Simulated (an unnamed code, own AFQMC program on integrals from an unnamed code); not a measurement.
# GeH₃ (quartet): quantum Monte Carlo beside coupled cluster, cc-pVTZ

How near does AFQMC come to the top of the ladder for GeH₃ (quartet)?

Computed with the unnamed code, Gaussian basis, and an in-house AFQMC program on its integrals; all values are calculated. Level: cc-pVTZ, frozen cores.

The runs, in order: PBE (unrestricted); CCSD(T) on UHF; CCSDT(Q) on UHF; CCSD(T) on UHF; r2SCAN (unrestricted); PBE0 (unrestricted); B3LYP (unrestricted); CCSD(T) on UHF; wB97M-V (unrestricted); B2PLYP (unrestricted); Phaseless AFQMC, CISD trial on UHF.

## 1. The system

The geometry is a PBE0/def2-TZVP stationary point (not a proven minimum) of the parent state, kept for this charge and spin. No spin-orbit coupling is included. The filled d shell of Ge may be among the frozen orbitals whatever the setting's name suggests; the logs give the count.

4 atoms, charge 0, spin multiplicity 4.

Atoms are counted from 1 here; the program's logs count them from 0.

Bond lengths: Ge1–H2 1.539 Å, Ge1–H3 1.539 Å, Ge1–H4 1.539 Å. Angles: H2–Ge1–H3 111.2°, H2–Ge1–H4 111.2°, H3–Ge1–H4 111.2°.

Geometry (Å):

```xyz
4
charge 0, multiplicity 4
Ge    0.0000    0.0000   -0.0187
H     1.4650    0.0169    0.4526
H    -0.7483    1.2611    0.4484
H    -0.7191   -1.2778    0.4488
```

## 2. PBE (unrestricted)

File in.yaml:

```yaml
crystal:
  periodic: [false, false, false]
  atoms:
    - {symbol: Ge, position_ang: [0.000034, -0.000003, -0.018730]}
    - {symbol: H, position_ang: [1.465006, 0.016889, 0.452573]}
    - {symbol: H, position_ang: [-0.748285, 1.261093, 0.448403]}
    - {symbol: H, position_ang: [-0.719150, -1.277779, 0.448837]}
basis:
  gaussian: {orbitals: cc-pVTZ}
magnetization: {spin_polarized: true, initial_magnetization: 3}
hamiltonian: {xc: {name: PBE}}
output: {orbitals: {seedname: orbitals}}
```

Run with:

```sh
> dft run in.yaml --threads 1 --pin off --events-out ev --progress --plain --max-ram 5632MiB --backend cpu
```

What it wrote:

```text
Functional definition: PBE
  name "PBE"
  cite "Perdew, Burke & Ernzerhof, Phys. Rev. Lett. 77, 3865 (1996) doi:10.1103/PhysRevLett.77.3865"
  parent pbe
  parameter kappa = 0.804
  parameter beta = 0.06672455060314922
  exchange = pbe_x(kappa = kappa, mu = beta*pi^2/3)
  correlation = pbe_c(beta = beta)
537 factors; their error is unknown
mean field evaluation 1: about -56548.7404 eV, gradient 1.5e1 eV
mean field evaluation 2: about -56545.2255 eV, gradient 2.2e1 eV
mean field evaluation 4: about -56548.6613 eV, gradient 9.9e0 eV
mean field evaluation 8: about -56549.9161 eV, gradient 1.8e0 eV
mean field evaluation 16: about -56549.9541 eV, gradient 1.5e-3 eV
mean field evaluation 32: about -56549.8913 eV, gradient 2.7e-2 eV
mean field evaluation 64: about -56549.9533 eV, gradient 1.1e-1 eV
mean field evaluation 96: about -56549.8542 eV, gradient 1.6e0 eV
mean field evaluation 128: about -56549.6110 eV, gradient 5.2e0 eV
mean field -56549.95406609 eV, -2078.1724809934 hartree, gradient 5.3e-6 eV, S^2 3.752832; 13 other end points of the search recorded, 0 dependent functions left out
reference -56549.95410341 eV, -2078.1724823649 hartree; 19, 16 occupied and 66, 69 virtual orbitals, 537 factors
Total energy: -56549.95410341 eV, -2078.1724823649 hartree
```

Run time: 11 s. Hardware: 1 thread of AMD EPYC 7R13 (Zen 3), shared host; peak memory 1.6 GiB.

From the report: ⟨S²⟩ of the determinant 3.753 (pure quartet: 3.75).

## 3. CCSD(T) on UHF

Edit in.yaml of step 2 so:

```diff
@@ -10,3 +10,2 @@
 magnetization: {spin_polarized: true, initial_magnetization: 3}
-hamiltonian: {xc: {name: PBE}}
-output: {orbitals: {seedname: orbitals}}
+correlation: {method: ccsd_t, electrons: outside_noble_gas, hamiltonian_folder: ham}
```

Run with:

```sh
> dft run in.yaml --threads 1 --pin off --events-out ev --progress --plain --max-ram 16896MiB --backend cuda --devices 0, --max-vram 18GiB
```

What it wrote, shortened:

```text
Functional definition: HF
  name "HF"
  cite "Fock, Z. Phys. 61, 126 (1930) doi:10.1007/BF01340294"
  parent pbe
[...]
505 factors; integrals over basis functions are off by at most 8.8e-4 eV
[...]
a density is far from that of the atoms, so the factors are made again for it
527 factors; integrals over basis functions are off by at most 8.5e-4 eV
[...]
mean field -56512.93527066 eV, -2076.8120653534 hartree, gradient 3.8e-6 eV, S^2 3.759372; 33 other end points of the search recorded, 0 dependent functions left out
determinant -56512.93527066 eV, -2076.8120653534 hartree, with singles and doubles -56516.38453492 eV, -2076.9388234770 hartree
determinant -56512.72882016 eV, -2076.8044784374 hartree, with singles and doubles -56516.36047822 eV, -2076.9379394096 hartree
[...]
determinant -56509.73393435 eV, -2076.6944184139 hartree, with singles and doubles -56512.98502936 eV, -2076.8138939520 hartree
determinant -56512.93527066 eV, -2076.8120653534 hartree, with singles and doubles -56516.33091357 eV, -2076.9368529286 hartree
determinant -56512.72882016 eV, -2076.8044784374 hartree, with singles and doubles -56516.28887700 eV, -2076.9353081134 hartree
determinant -56512.51502022 eV, -2076.7966214346 hartree, with singles and doubles -56515.96866115 eV, -2076.9235403979 hartree
14 core orbitals not correlated: weight in the atoms' cores, before any rotation towards them, 0.999 or more for the frozen orbitals, at most 0.001 for the correlated occupied ones
reference -56512.93527066 eV, -2076.8120653534 hartree; 5, 2 occupied and 66, 69 virtual orbitals, 527 factors
second order -2.72818151 eV of doubles, -0.00000000 eV of singles
cycle   1  -3.39564301 eV  change   -9.9e-8 eV  update   3.6e-6
perturbative correction -0.13480576 eV, -0.0049540204 hartree
Total energy: -56516.46571943 eV, -2076.9418069526 hartree
```

Wall time 11 s (1 × NVIDIA H100 80GB HBM3 with 1 thread of AMD EPYC 7R13 (Zen 3), shared host); peak host memory 1.6 GiB.

From the report: ⟨S²⟩ of the determinant 3.759 (pure quartet: 3.75); correlation -3.5304 eV; T1 0.032; largest double amplitude 0.06.

This run also writes the integrals to the folder ham.

## 4. CCSDT(Q) on UHF

Edit in.yaml of step 3 so:

```diff
@@ -10,2 +10,2 @@
 magnetization: {spin_polarized: true, initial_magnetization: 3}
-correlation: {method: ccsd_t, electrons: outside_noble_gas, hamiltonian_folder: ham}
+correlation: {method: ccsdt_q, electrons: outside_noble_gas}
```

Same command.

What it wrote, shortened:

```text
Functional definition: HF
  name "HF"
  cite "Fock, Z. Phys. 61, 126 (1930) doi:10.1007/BF01340294"
  parent pbe
[...]
1005 factors; integrals over basis functions are off by at most 1.7e-7 eV
[...]
a density is far from that of the atoms, so the factors are made again for it
1031 factors; integrals over basis functions are off by at most 1.8e-7 eV
[...]
mean field -56512.93529553 eV, -2076.8120662675 hartree, gradient 2.0e-6 eV, S^2 3.759372; 29 other end points of the search recorded, 0 dependent functions left out
determinant -56512.93529553 eV, -2076.8120662675 hartree, with singles and doubles -56516.38456579 eV, -2076.9388246113 hartree
determinant -56512.72884554 eV, -2076.8044793703 hartree, with singles and doubles -56516.36050860 eV, -2076.9379405261 hartree
[...]
determinant -56512.93529553 eV, -2076.8120662675 hartree, with singles and doubles -56516.33093191 eV, -2076.9368536028 hartree
determinant -56512.72884554 eV, -2076.8044793703 hartree, with singles and doubles -56516.28889497 eV, -2076.9353087737 hartree
determinant -56512.51504695 eV, -2076.7966224169 hartree, with singles and doubles -56515.96868159 eV, -2076.9235411491 hartree
14 core orbitals not correlated: weight in the atoms' cores, before any rotation towards them, 0.999 or more for the frozen orbitals, at most 0.001 for the correlated occupied ones
reference -56512.93529553 eV, -2076.8120662675 hartree; 5, 2 occupied and 66, 69 virtual orbitals, 1031 factors
second order -2.72818865 eV of doubles, -0.00000000 eV of singles
cycle   1  -3.15253209 eV  change   -4.2e-1 eV  update   6.9e-2
[...]
cycle  29  -3.60648981 eV  change   -2.5e-7 eV  update   3.8e-7
perturbative correction -0.01785347 eV, -0.0006561029 hartree
Total energy: -56516.55963882 eV, -2076.9452584265 hartree
```

It took 12 s on 1 × NVIDIA H100 80GB HBM3 with 1 thread of AMD EPYC 7R13 (Zen 3), shared host; peak host memory 1.6 GiB.

From the report: ⟨S²⟩ of the determinant 3.759 (pure quartet: 3.75); correlation -3.6243 eV; T1 0.055; largest double amplitude 0.31.

## 5. CCSD(T) on UHF

Edit in.yaml of step 4 so:

```diff
@@ -8,4 +8,4 @@
 basis:
-  gaussian: {orbitals: cc-pVTZ}
+  gaussian: {orbitals: def2-TZVPP}
 magnetization: {spin_polarized: true, initial_magnetization: 3}
-correlation: {method: ccsdt_q, electrons: outside_noble_gas}
+correlation: {method: ccsd_t, electrons: outside_noble_gas}
```

Launched as before.

What it wrote, shortened:

```text
Functional definition: HF
  name "HF"
  cite "Fock, Z. Phys. 61, 126 (1930) doi:10.1007/BF01340294"
  parent pbe
[...]
544 factors; integrals over basis functions are off by at most 8.3e-4 eV
[...]
a density is far from that of the atoms, so the factors are made again for it
557 factors; integrals over basis functions are off by at most 9.2e-4 eV
[...]
mean field -56511.92447630 eV, -2076.7749193459 hartree, gradient 5.2e-6 eV, S^2 3.759738; 30 other end points of the search recorded, 0 dependent functions left out
determinant -56511.92447630 eV, -2076.7749193459 hartree, with singles and doubles -56515.38242092 eV, -2076.9019964666 hartree
determinant -56511.70966870 eV, -2076.7670253120 hartree, with singles and doubles -56515.36723321 eV, -2076.9014383288 hartree
[...]
determinant -56508.45174646 eV, -2076.6472988781 hartree, with singles and doubles -56511.71431048 eV, -2076.7671958944 hartree
determinant -56511.92447630 eV, -2076.7749193459 hartree, with singles and doubles -56515.32666203 eV, -2076.8999473654 hartree
determinant -56511.70966870 eV, -2076.7670253120 hartree, with singles and doubles -56515.29001405 eV, -2076.8986005771 hartree
determinant -56511.40210943 eV, -2076.7557227174 hartree, with singles and doubles -56514.88009288 eV, -2076.8835362517 hartree
14 core orbitals not correlated: weight in the atoms' cores, before any rotation towards them, 0.999 or more for the frozen orbitals, at most 0.001 for the correlated occupied ones
reference -56511.92447630 eV, -2076.7749193459 hartree; 5, 2 occupied and 71, 74 virtual orbitals, 557 factors
second order -2.73318041 eV of doubles, -0.00000000 eV of singles
cycle   1  -3.40218619 eV  change   -4.6e-7 eV  update   3.8e-6
perturbative correction -0.13600417 eV, -0.0049980611 hartree
Total energy: -56515.46266666 eV, -2076.9049454433 hartree
```

Wall time 15 s (1 × NVIDIA H100 80GB HBM3 with 1 thread of AMD EPYC 7R13 (Zen 3), shared host); peak host memory 1.6 GiB.

From the report: ⟨S²⟩ of the determinant 3.760 (pure quartet: 3.75); correlation -3.5382 eV; T1 0.033; largest double amplitude 0.07.

## 6. r2SCAN (unrestricted)

Edit in.yaml of step 5 so:

```diff
@@ -8,4 +8,4 @@
 basis:
-  gaussian: {orbitals: def2-TZVPP}
+  gaussian: {orbitals: cc-pVTZ}
 magnetization: {spin_polarized: true, initial_magnetization: 3}
-correlation: {method: ccsd_t, electrons: outside_noble_gas}
+hamiltonian: {xc: {name: r2SCAN}}
```

Run with:

```sh
> dft run in.yaml --threads 1 --pin off --events-out ev --progress --plain --max-ram 5632MiB --backend cpu
```

What it wrote, shortened:

```text
Functional definition: r2SCAN
  name "r2SCAN"
  cite "Furness, Kaplan, Ning, Perdew & Sun, J. Phys. Chem. Lett. 11, 8208 (2020) doi:10.1021/acs.jpclett.0c02405"
  cite "Furness, Kaplan, Ning, Perdew & Sun, J. Phys. Chem. Lett. 11, 9248 (2020) doi:10.1021/acs.jpclett.0c03077"
  parent r2scan
[...]
537 factors; their error is unknown
[...]
mean field -56558.37879128 eV, -2078.4820839335 hartree, gradient 1.1e-5 eV, S^2 3.755825; 14 other end points of the search recorded, 0 dependent functions left out
reference -56558.37880500 eV, -2078.4820844376 hartree; 19, 16 occupied and 66, 69 virtual orbitals, 537 factors
Total energy: -56558.37880500 eV, -2078.4820844376 hartree
```

Run time: 27 s. Hardware: 1 thread of AMD EPYC 7R13 (Zen 3), shared host; peak memory 1.6 GiB.

From the report: ⟨S²⟩ of the determinant 3.756 (pure quartet: 3.75).

## 7. PBE0 (unrestricted)

Edit in.yaml of step 6 so:

```diff
@@ -10,2 +10,3 @@
 magnetization: {spin_polarized: true, initial_magnetization: 3}
-hamiltonian: {xc: {name: r2SCAN}}
+hamiltonian: {xc: {name: PBE0}}
+output: {orbitals: {seedname: orbitals}}
```

Launched as before.

What it wrote:

```text
Functional definition: PBE0
  name "PBE0"
  cite "Adamo & Barone, J. Chem. Phys. 110, 6158 (1999) doi:10.1063/1.478522"
  cite "Perdew, Burke & Ernzerhof, Phys. Rev. Lett. 77, 3865 (1996) doi:10.1103/PhysRevLett.77.3865"
  parent pbe
  parameter a = 0.25
  parameter kappa = 0.804
  parameter beta = 0.06672455060314922
  exchange = (1 - a)*pbe_x(kappa = kappa, mu = beta*pi^2/3) + a*exact_x
  correlation = pbe_c(beta = beta)
594 factors; their error is unknown
mean field evaluation 1: about -56550.2789 eV, gradient 1.0e1 eV
mean field evaluation 2: about -56550.6767 eV, gradient 7.9e0 eV
mean field evaluation 4: about -56551.0461 eV, gradient 6.3e-1 eV
mean field evaluation 8: about -56551.2802 eV, gradient 2.6e-1 eV
mean field evaluation 16: about -56551.2811 eV, gradient 8.3e-4 eV
mean field evaluation 32: about -56550.2789 eV, gradient 1.0e1 eV
mean field -56551.35817410 eV, -2078.2240810109 hartree, gradient 8.7e-6 eV, S^2 3.754094; 8 other end points of the search recorded, 0 dependent functions left out
reference -56551.35820207 eV, -2078.2240820388 hartree; 19, 16 occupied and 66, 69 virtual orbitals, 594 factors
Total energy: -56551.35820207 eV, -2078.2240820388 hartree
```

Wall time 6 s (1 thread of AMD EPYC 7R13 (Zen 3), shared host); peak memory 1.6 GiB.

From the report: ⟨S²⟩ of the determinant 3.754 (pure quartet: 3.75).

(Part 1 of 2 ends here.)
